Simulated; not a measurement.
**H on a Ti₂O(001) slab cut from the P-3m1 phase: a line through an energy map**

Aim: follow the energy of H on a Ti₂O(001) slab cut from the P-3m1 phase (6 atoms of substrate and one adsorbate in a 1 × 1 cell) along one coordinate, position of H7 along the long diagonal of the hexagonal surface cell, from above Ti6, with the other held at height of H7 above the plane of Ti6 = 2.07 Å.

Computed with an electronic-structure code (DFT PBE, scalar-relativistic, plane waves, PAW, unless a step's input says otherwise).

25 further runs of the same task are left out: 25 set aside as unsound or not needed.

## Step 1: The system as given

It takes space group P3m1 (No. 156, trigonal). Conventional cell: a = 2.979 Å, b = 2.979 Å, c = 24.328 Å, α = 90.00°, β = 90.00°, γ = 120.00°. Ti (site symmetry 3m) has 3 O at 2.14 Å as nearest neighbours. O (site symmetry 3m) has 6 Ti at 2.14 Å as nearest neighbours. Ti (site symmetry 3m) has 3 O at 2.12 Å as nearest neighbours. Around O (site symmetry 3m) lie 6 Ti at 2.12 to 2.14 Å. Ti (site symmetry 3m) is surrounded by 1 H at 2.07 Å and 3 O at 2.14 Å. Around H (site symmetry 3m) lie 1 Ti at 2.07 Å.

Structure file:

```cif
data_structure
_symmetry_space_group_name_H-M 'P3m1'
_symmetry_Int_Tables_number 156
_cell_length_a 2.9790
_cell_length_b 2.9790
_cell_length_c 24.3283
_cell_angle_alpha 90.000
_cell_angle_beta 90.000
_cell_angle_gamma 120.000
_cell_volume 186.98
loop_
_atom_site_label
_atom_site_type_symbol
_atom_site_symmetry_multiplicity
_atom_site_Wyckoff_symbol
_atom_site_fract_x
_atom_site_fract_y
_atom_site_fract_z
_atom_site_occupancy
Ti1 Ti 1 b 0.33333 0.66667 0.16442 1
O1 O 1 a 0.00000 0.00000 0.21699 1
Ti2 Ti 1 c 0.66667 0.33333 0.26955 1
Ti3 Ti 1 b 0.33333 0.66667 0.36299 1
O2 O 1 a 0.00000 0.00000 0.41364 1
Ti4 Ti 1 c 0.66667 0.33333 0.46564 1
H1 H 1 c 0.66667 0.33333 0.55073 1
```

This is the geometry of the first run shown, built on a cell relaxed beforehand with the same method.

## Step 2: What is varied

Atoms count from 1 in the order of the input.

H is moved along a line over the surface and along the normal, above a rigid substrate.

First coordinate, position of H7 along the long diagonal of the hexagonal surface cell, from above Ti6: 9 values from 0.00 to 4.59 Å, periodic. Second coordinate, height of H7 above the plane of Ti6: 8 values from 0.39 to 3.67 Å.

Nothing else is relaxed. Points are written as (first, second).

## Step 3: Point (0.00 Å, 2.07 Å)

A dipole layer in the vacuum cancels the field that periodic copies would set up if the slab's two faces differ.

The input, input.yaml:

```yaml
crystal:
  lattice:
    - [2.9790013127, 0.0, 0.0]
    - [-1.4895006564, 2.5798908147, 0.0]
    - [0.0, 0.0, 24.3283307258]
  atoms:
    - { symbol: Ti, position: [0.3333333333, 0.6666666667, 0.1644173637] }
    - { symbol: O, position: [0.0, 0.0, 0.2169858379] }
    - { symbol: Ti, position: [0.6666666667, 0.3333333333, 0.2695543123] }
    - { symbol: Ti, position: [0.3333333333, 0.6666666667, 0.3629877671] }
    - { symbol: O, position: [0.0, 0.0, 0.4136432573] }
    - { symbol: Ti, position: [0.6666666667, 0.3333333333, 0.4656435681] }
    - { symbol: H, position: [0.6666666667, 0.3333333333, 0.5507295538], spin: 1.0 }
basis:
  ecutwfc: 420
kpoints:
  mp_grid: { grid: [9, 9, 1] }
hamiltonian:
  xc: pbe
scf:
  occupations: { method: gaussian, width: 0.1 }
output:
  forces: true
  eigenvalues: true
  populations: true
magnetization:
  spin_polarized: true
efield:
  axis: 3
  dipole_correction: true
  ramp_width: 0.04
```

The run is started by

```bash
> dft run input.yaml --threads 2 --pin off --max-ram 6144MiB --backend cpu --events-out ev --progress --plain --runs-dir out
```

The log of the run, shortened:

```text
Warning: RAYON_NUM_THREADS=2 ignored (pool sized by the plan → 2); use --threads N
[...]
Pseudopotentials: kind: paw
Pseudopotential: Ti, paw, valence charge 12, recommended cutoff 420 eV (normal), Ti.paw
Pseudopotential: O, paw, valence charge 6, recommended cutoff 420 eV (normal), O.paw
Pseudopotential: H, paw, valence charge 1, recommended cutoff 420 eV (normal), H.paw
Functional definition: PBE
[...]
Crystal: 7 atoms, lattice volume = 186.975 Å³
Basis set: ecut = 420 eV, 3597 PW (Γ), exchange–correlation on 40×40×360 points (8 copies of the dense FFT grid, shifted against one another)
Bands: 38, of which v1, the nominal top of the filled ones, is band 31 counted from 1 (30 counted from 0)
Symmetry: 6 space group operations
k-points: 12 of 81 (time reversal used)
[...]
Starting moments: Σ|m| = 1 μB on 1 of 7 sites
[...]
SCF iter   1: F=—  HF=-11155.008206 eV  |F-HF|=—  |Δ(HF+E_count)|=         —  Δρ=3.96e-2 (↑3.96e-2 ↓3.93e-2)  dr2=4.88e1  dr2_m=4.27e-2  M=0.474 μB ∫|m|=0.673 μB  β_m=0.30  ethr=3.10e-3  p=-0.000 e·Å  D=-3.39e-7 V/Å  ΔV_dip=0.00 eV  dr2_dipole=2.73e0  V_vac-E_F(+/−)=7.28/7.28 eV  [...]
spin=Collinear: LDOS preconditioning applied to the charge; magnetization (m = ρ↑ − ρ↓) channel mixes plain (no charge-response kernel on spin).
[...]
at 6 of the mixer's solves, the last at iteration 21, it left a direction of its history that read negative out of its fit and stepped the other way along it
SCF converged after 41 iterations
Magnetization: 0.4335 μB (30.7168 up, 30.2832 down)
Absolute magnetization: 1.0939 μB (∫|ρ↑−ρ↓|, with the PAW one-centre terms)
Spin contamination: 0.2648 ħ² per cell (⟨S²⟩ above its minimum at these occupations)
[...]
Free energy (F): -11151.706401 eV
[...]
E sigma→0 (E₀):  -11151.692797 eV
Entropy (-TS):   -0.027207 eV (-3.887 meV/atom)
Fermi energy:    2.674596 eV
Dipole field:    D = -0.096367 V/Å  (p = -0.099575 e·Å, saw-weighted, corrected)
Work function:   Φ+ = 6.8844 eV   Φ− = 4.5400 eV
Levels:          The Fermi level and band energies are counted from a zero that moves with the ramp; work functions are not
[...]
--- Forces (eV/Å), atoms counted from 1 ---
  atom   1  Ti     0.00000000    -0.00000000     0.10326796
  atom   2  O     -0.00000000    -0.00000000     0.13497738
  atom   3  Ti    -0.00000000     0.00000000    -0.18640851
  atom   4  Ti     0.00000000    -0.00000000    -0.29424981
  atom   5  O      0.00000000     0.00000000     0.01635387
  atom   6  Ti    -0.00000000     0.00000000     2.06148046
  atom   7  H     -0.00000000     0.00000000    -1.83541735
[...]
--- Band table (eV; the first three rows and the last of 24) ---
[...]
--- Löwdin populations: 7 sites ---
  site symbol       q [e]    m [muB]
     0     Ti     11.5056     0.6662
     1      O      6.7111     0.0068
     2     Ti     11.5122    -0.0711
     3     Ti     11.5188     0.0119
     4      O      6.6937     0.0012
     5     Ti     11.4214    -0.2551
     6      H      1.1345     0.0360
  spilling = 0.008238 (of n_electrons = 61.000000)
```

Run time: 30 s. Hardware: 2 threads of Intel Xeon 6975P-C (Granite Rapids), shared host; peak memory 0.7 GiB.

From the log: work function 6.88 eV (top face), 4.54 eV (bottom face); dipole along +c -0.100 e·Å per cell.

## Step 4: Grid point (0.57 Å, 2.07 Å)

input.yaml: that of step 3 with these lines changed.

```diff
@@ -12,3 +12,3 @@
     - { symbol: Ti, position: [0.6666666667, 0.3333333333, 0.4656435681] }
-    - { symbol: H, position: [0.6666666667, 0.3333333333, 0.5507295538], spin: 1.0 }
+    - { symbol: H, position: [0.7777777778, 0.2222222222, 0.5507295538], spin: 1.0 }
 basis:
```

The run is started by

```bash
> dft run input.yaml --threads 2 --pin off --max-ram 6144MiB --backend cpu --events-out ev --progress --plain --runs-dir out
```

The log of the run, shortened:

```text
Warning: RAYON_NUM_THREADS=2 ignored (pool sized by the plan → 2); use --threads N
[...]
[... 5 set-up lines as earlier in the session ...]
[...]
Crystal: 7 atoms, lattice volume = 186.975 Å³
Basis set: ecut = 420 eV, 3597 PW (Γ), exchange–correlation on 40×40×360 points (8 copies of the dense FFT grid, shifted against one another)
Bands: 38, of which v1, the nominal top of the filled ones, is band 31 counted from 1 (30 counted from 0)
Symmetry: 2 space group operations
k-points: 25 of 81 (time reversal used)
[...]
Starting moments: Σ|m| = 1 μB on 1 of 7 sites
[...]
Work function:   Φ+ = 6.3211 eV   Φ− = 4.5452 eV
Levels:          The Fermi level and band energies are counted from a zero that moves with the ramp; work functions are not
[...]
--- Forces (eV/Å), atoms counted from 1 ---
  atom   1  Ti    -0.01185722     0.00684577     0.09477752
  atom   2  O      0.00829104    -0.00478683     0.14823176
  atom   3  Ti    -0.00298750     0.00172484    -0.18190705
  atom   4  Ti     0.00386198    -0.00222972    -0.34408208
  atom   5  O     -0.06341549     0.03661295     0.09716319
  atom   6  Ti    -0.27426850     0.15834899     2.12701640
  atom   7  H      0.34037528    -0.19651576    -1.94119602
[...]
--- Band table (eV; the first three rows and the last of 50) ---
[...]
--- Löwdin populations: 7 sites ---
  site symbol       q [e]    m [muB]
     0     Ti     11.5063    -0.6659
     1      O      6.7110    -0.0077
     2     Ti     11.5111     0.0564
     3     Ti     11.5237    -0.0163
     4      O      6.6889    -0.0033
     5     Ti     11.4045     0.0568
     6      H      1.1469    -0.0052
  spilling = 0.008321 (of n_electrons = 61.000000)
```

Wall time 35 s (2 threads of Intel Xeon 6975P-C (Granite Rapids), shared host); peak memory 0.6 GiB.

This gives work function 6.32 eV (top face), 4.55 eV (bottom face); dipole along +c -0.075 e·Å per cell.

## Step 5: Grid point (1.15 Å, 2.07 Å)

input.yaml: that of step 4 with these lines changed.

```diff
@@ -12,3 +12,3 @@
     - { symbol: Ti, position: [0.6666666667, 0.3333333333, 0.4656435681] }
-    - { symbol: H, position: [0.7777777778, 0.2222222222, 0.5507295538], spin: 1.0 }
+    - { symbol: H, position: [0.8888888889, 0.1111111111, 0.5507295538], spin: 1.0 }
 basis:
```

The run is started by

```bash
> dft run input.yaml --threads 2 --pin off --max-ram 6144MiB --backend cpu --events-out ev --progress --plain --runs-dir out
```

The log of the run, shortened:

```text
[...]
at 3 of the mixer's solves, the last at iteration 13, it left a direction of its history that read negative out of its fit and stepped the other way along it
SCF converged after 26 iterations
Magnetization: -0.6779 μB (30.1610 up, 30.8390 down)
Absolute magnetization: 0.8219 μB (∫|ρ↑−ρ↓|, with the PAW one-centre terms)
Spin contamination: 0.0863 ħ² per cell (⟨S²⟩ above its minimum at these occupations)
[...]
Free energy (F): -11152.053250 eV
[...]
E sigma→0 (E₀):  -11152.041087 eV
Entropy (-TS):   -0.024325 eV (-3.475 meV/atom)
Fermi energy:    3.051661 eV
Dipole field:    D = -0.052491 V/Å  (p = -0.054238 e·Å, saw-weighted, corrected)
Work function:   Φ+ = 5.8258 eV   Φ− = 4.5488 eV
Levels:          The Fermi level and band energies are counted from a zero that moves with the ramp; work functions are not
[...]
--- Forces (eV/Å), atoms counted from 1 ---
  atom   1  Ti    -0.01202793     0.00694433     0.08004766
  atom   2  O      0.00784310    -0.00452822     0.15700672
  atom   3  Ti     0.00052821    -0.00030496    -0.14560621
  atom   4  Ti     0.00150905    -0.00087125    -0.43742928
  atom   5  O     -0.00929847     0.00536847     0.21643172
  atom   6  Ti    -0.15551596     0.08978718     2.27921311
  atom   7  H      0.16696198    -0.09639554    -2.14966565
[...]
--- Band table (eV; the first three rows and the last of 50) ---
[...]
--- Löwdin populations: 7 sites ---
  site symbol       q [e]    m [muB]
     0     Ti     11.5069    -0.6652
     1      O      6.7109    -0.0073
     2     Ti     11.5100     0.0533
     3     Ti     11.5286    -0.0164
     4      O      6.6846    -0.0038
     5     Ti     11.3850     0.0036
     6      H      1.1601     0.0034
  spilling = 0.008425 (of n_electrons = 61.000000)
```

Run time: 25 s. Hardware: 2 threads of Intel Xeon 6975P-C (Granite Rapids), shared host; peak memory 0.64 GiB.

From the log: work function 5.83 eV (top face), 4.55 eV (bottom face); dipole along +c -0.054 e·Å per cell.

## Step 6: Point (1.72 Å, 2.07 Å)

input.yaml: that of step 5 with these lines changed.

```diff
@@ -12,3 +12,3 @@
     - { symbol: Ti, position: [0.6666666667, 0.3333333333, 0.4656435681] }
-    - { symbol: H, position: [0.8888888889, 0.1111111111, 0.5507295538], spin: 1.0 }
+    - { symbol: H, position: [1.0, 0.0, 0.5507295538], spin: 1.0 }
 basis:
@@ -25,2 +25,6 @@
   populations: true
+  write_density: true
+  write_potential: true
+  elf: true
+  volumetric_format: npy
 magnetization:
```

The run is started by

```bash
> dft run input.yaml --threads 2 --pin off --max-ram 6144MiB --backend cpu --events-out ev --progress --plain --runs-dir out
```

The log of the run, shortened:

```text
Warning: RAYON_NUM_THREADS=2 ignored (pool sized by the plan → 2); use --threads N
[...]
[... 5 set-up lines as earlier in the session ...]
[...]
Crystal: 7 atoms, lattice volume = 186.975 Å³
Basis set: ecut = 420 eV, 3597 PW (Γ), exchange–correlation on 40×40×360 points (8 copies of the dense FFT grid, shifted against one another)
Bands: 38, of which v1, the nominal top of the filled ones, is band 31 counted from 1 (30 counted from 0)
[... 1 set-up line as earlier in the session ...]
k-points: 12 of 81 (time reversal used)
[...]
Starting moments: Σ|m| = 1 μB on 1 of 7 sites
[...]
WARN: The output density's exchange-correlation potential varies sharply where the density is thin. Do not read a vacuum level from v_tot or v_xc, or from such a field of the output density. On a cell that repeats whose density bears no net charge and no dipole along the vacuum's axis use [...]
E sigma→0 (E₀):  -11152.091486 eV
Entropy (-TS):   -0.025534 eV (-3.648 meV/atom)
Fermi energy:    3.109599 eV
Dipole field:    D = -0.045944 V/Å  (p = -0.047474 e·Å, saw-weighted, corrected)
Work function:   Φ+ = 5.6655 eV   Φ− = 4.5477 eV
Levels:          The Fermi level and band energies are counted from a zero that moves with the ramp; work functions are not
[...]
--- Forces (eV/Å), atoms counted from 1 ---
  atom   1  Ti     0.00000000    -0.00000000     0.07235737
  atom   2  O     -0.00000000    -0.00000000     0.15831654
  atom   3  Ti    -0.00000000     0.00000000    -0.11946876
  atom   4  Ti     0.00000000    -0.00000000    -0.50084578
  atom   5  O      0.00000000     0.00000000     0.24962276
  atom   6  Ti     0.00000000     0.00000000     2.33993260
  atom   7  H     -0.00000000    -0.00000000    -2.19991129
[...]
--- Band table (eV; the first three rows and the last of 24) ---
[...]
--- Löwdin populations: 7 sites ---
  site symbol       q [e]    m [muB]
     0     Ti     11.5069    -0.6673
     1      O      6.7110    -0.0072
     2     Ti     11.5095     0.0527
     3     Ti     11.5308    -0.0168
     4      O      6.6829    -0.0042
     5     Ti     11.3781    -0.0085
     6      H      1.1645     0.0042
  spilling = 0.008461 (of n_electrons = 61.000000)
```

Wall time 15 s (2 threads of Intel Xeon 6975P-C (Granite Rapids), shared host); peak memory 0.54 GiB.

Read from this run: work function 5.67 eV (top face), 4.55 eV (bottom face); dipole along +c -0.047 e·Å per cell.

By site:

```csv
atom,moment in the atom's sphere (μB),Löwdin electrons
Ti1,-0.35,11.51
O2,0.00,6.71
Ti3,0.03,11.51
Ti4,-0.01,11.53
O5,0.00,6.68
Ti6,0.00,11.38
H7,0.00,1.16
```

The Löwdin counts miss 0.52 of the 61 electrons, which the atomic orbitals do not span, so they are no charges.

Density in a lattice plane of the grid's cell (edges 2.98 and 24.33 Å, at 0.000 of the third edge), which holds O and H.

Ten even steps from '0' (0.00 e/Å³) to '9' (5.42 e/Å³):
```
000000
000000
000000
000000
000000
000000
000000
000000
200000
000000
100000
930003
000000
000000
100000
730003
000000
000000
000000
000000
```
Columns run along the first of these edges and rows up along the second, over one cell in 6 and 20 even steps from the bottom left corner. Atoms in the plane (fractional): O at (0.00, 0.22), O at (0.00, 0.41), H at (0.00, 0.55).

ELF in the same plane.

Ten even steps from ' ' (0.00) to '@' (1.00):
```
            
            
            
            
            
            
            
@@%%..  ..%%
@@@@##  ##@@
**==..  ..==
**--  ..  --
**##::  --##
::....::....
++==::..::==
##==  ..  ==
####::  ::##
--::..::..::
**++--::--++
..          
            
```
Columns run along the first of these edges and rows up along the second, over one cell in 6 and 20 even steps from the bottom left corner. Atoms in the plane (fractional): O at (0.00, 0.22), O at (0.00, 0.41), H at (0.00, 0.55).

Both are smooth fields of the valence electrons: close to the nuclei they are not physical.

Spin density (up less down) in a lattice plane of the grid's cell (edges 2.98 and 24.33 Å, at 0.000 of the third edge), which holds O and H.

Ten even steps from ' ' (-0.04 e/Å³) to '@' (0.01 e/Å³):
```
%%%%%%%%%%%%
%%%%%%%%%%%%
%%%%%%%%%%%%
%%%%%%%%%%%%
%%%%%%%%%%%%
%%%%%%%%%%%%
%%%%%%%%%%%%
%%%%%%%%%%%%
@@@@%%%%%%@@
%%%%%%%%%%%%
%%%%%%%%%%%%
##%%%%%%%%%%
%%%%%%%%%%%%
%%%%%%%%%%%%
%%%%@@@@@@%%
@@@@##**##@@
..          
++++******++
%%%%%%%%%%%%
%%%%%%%%%%%%
```
Columns run along the first of these edges and rows up along the second, over one cell in 6 and 20 even steps from the bottom left corner. Atoms in the plane (fractional): O at (0.00, 0.22), O at (0.00, 0.41), H at (0.00, 0.55).

The highest ELF values outside the cores: 1.00 at H; 0.85 between the atoms, 1.8 Å from Ti; 0.82 in the shell around O, 0.6 Å from O.

## Step 7: The run at (2.87 Å, 2.07 Å)

input.yaml: that of step 6 with these lines changed.

```diff
@@ -12,3 +12,3 @@
     - { symbol: Ti, position: [0.6666666667, 0.3333333333, 0.4656435681] }
-    - { symbol: H, position: [1.0, 0.0, 0.5507295538], spin: 1.0 }
+    - { symbol: H, position: [1.2222222222, -0.2222222222, 0.5507295538], spin: 1.0 }
 basis:
@@ -25,6 +25,2 @@
   populations: true
-  write_density: true
-  write_potential: true
-  elf: true
-  volumetric_format: npy
 magnetization:
```

The run is started by

```bash
> dft run input.yaml --threads 2 --pin off --max-ram 6144MiB --backend cpu --events-out ev --progress --plain --runs-dir out
```

The log of the run, shortened:

```text
[...]
at 3 of the mixer's solves, the last at iteration 14, it left a direction of its history that read negative out of its fit and stepped the other way along it
SCF converged after 31 iterations
Magnetization: -0.7057 μB (30.1472 up, 30.8528 down)
Absolute magnetization: 0.8442 μB (∫|ρ↑−ρ↓|, with the PAW one-centre terms)
Spin contamination: 0.0930 ħ² per cell (⟨S²⟩ above its minimum at these occupations)
[...]
Free energy (F): -11152.047382 eV
[...]
E sigma→0 (E₀):  -11152.034152 eV
Entropy (-TS):   -0.026460 eV (-3.780 meV/atom)
Fermi energy:    3.091822 eV
Dipole field:    D = -0.048905 V/Å  (p = -0.050533 e·Å, saw-weighted, corrected)
Work function:   Φ+ = 5.7323 eV   Φ− = 4.5425 eV
Levels:          The Fermi level and band energies are counted from a zero that moves with the ramp; work functions are not
[...]
--- Forces (eV/Å), atoms counted from 1 ---
  atom   1  Ti     0.01192180    -0.00688305     0.06964566
  atom   2  O     -0.01121612     0.00647563     0.14993897
  atom   3  Ti    -0.00276010     0.00159354    -0.16023055
  atom   4  Ti     0.03264402    -0.01884703    -0.31592041
  atom   5  O     -0.06110279     0.03527771     0.13344929
  atom   6  Ti    -0.01412126     0.00815292     2.32606080
  atom   7  H      0.04463484    -0.02576994    -2.20293169
[...]
--- Band table (eV; the first three rows and the last of 50) ---
[...]
--- Löwdin populations: 7 sites ---
  site symbol       q [e]    m [muB]
     0     Ti     11.5057    -0.6809
     1      O      6.7111    -0.0076
     2     Ti     11.5112     0.0529
     3     Ti     11.5235    -0.0232
     4      O      6.6871    -0.0034
     5     Ti     11.3932    -0.0033
     6      H      1.1605     0.0047
  spilling = 0.008322 (of n_electrons = 61.000000)
```

Run time: 29 s. Hardware: 2 threads of Intel Xeon 6975P-C (Granite Rapids), shared host; peak memory 0.62 GiB.

From the log: work function 5.73 eV (top face), 4.54 eV (bottom face); dipole along +c -0.051 e·Å per cell.

## Step 8: Point (3.44 Å, 2.07 Å)

input.yaml: that of step 7 with these lines changed.

```diff
@@ -12,3 +12,3 @@
     - { symbol: Ti, position: [0.6666666667, 0.3333333333, 0.4656435681] }
-    - { symbol: H, position: [1.2222222222, -0.2222222222, 0.5507295538], spin: 1.0 }
+    - { symbol: H, position: [1.3333333333, -0.3333333333, 0.5507295538], spin: 1.0 }
 basis:
```

The run is started by

```bash
> dft run input.yaml --threads 2 --pin off --max-ram 6144MiB --backend cpu --events-out ev --progress --plain --runs-dir out
```

The log of the run, shortened:

```text
[...]
at 1 of the mixer's solves, the last at iteration 11, it left a direction of its history that read negative out of its fit and stepped the other way along it
SCF converged after 29 iterations
Magnetization: -0.6888 μB (30.1556 up, 30.8444 down)
Absolute magnetization: 0.8439 μB (∫|ρ↑−ρ↓|, with the PAW one-centre terms)
Spin contamination: 0.1057 ħ² per cell (⟨S²⟩ above its minimum at these occupations)
[...]
Free energy (F): -11152.071944 eV
[...]
E sigma→0 (E₀):  -11152.058366 eV
Entropy (-TS):   -0.027155 eV (-3.879 meV/atom)
Fermi energy:    3.132399 eV
Dipole field:    D = -0.044444 V/Å  (p = -0.045924 e·Å, saw-weighted, corrected)
Work function:   Φ+ = 5.6237 eV   Φ− = 4.5424 eV
Levels:          The Fermi level and band energies are counted from a zero that moves with the ramp; work functions are not
[...]
--- Forces (eV/Å), atoms counted from 1 ---
  atom   1  Ti     0.00000000     0.00000000     0.06390768
  atom   2  O     -0.00000000    -0.00000000     0.14638731
  atom   3  Ti    -0.00000000     0.00000000    -0.15157431
  atom   4  Ti     0.00000000    -0.00000000    -0.31013348
  atom   5  O      0.00000000     0.00000000     0.11010077
  atom   6  Ti    -0.00000000     0.00000000     2.37511981
  atom   7  H      0.00000000     0.00000000    -2.23379594
[...]
--- Band table (eV; the first three rows and the last of 24) ---
[...]
--- Löwdin populations: 7 sites ---
  site symbol       q [e]    m [muB]
     0     Ti     11.5056    -0.6805
     1      O      6.7111    -0.0072
     2     Ti     11.5112     0.0560
     3     Ti     11.5226    -0.0221
     4      O      6.6878    -0.0032
     5     Ti     11.3921     0.0079
     6      H      1.1638     0.0050
  spilling = 0.008293 (of n_electrons = 61.000000)
```

It took 14 s on 2 threads of Intel Xeon 6975P-C (Granite Rapids), shared host; peak memory 0.55 GiB.

From the log: work function 5.62 eV (top face), 4.54 eV (bottom face); dipole along +c -0.046 e·Å per cell.

[end of part 1 of 2]
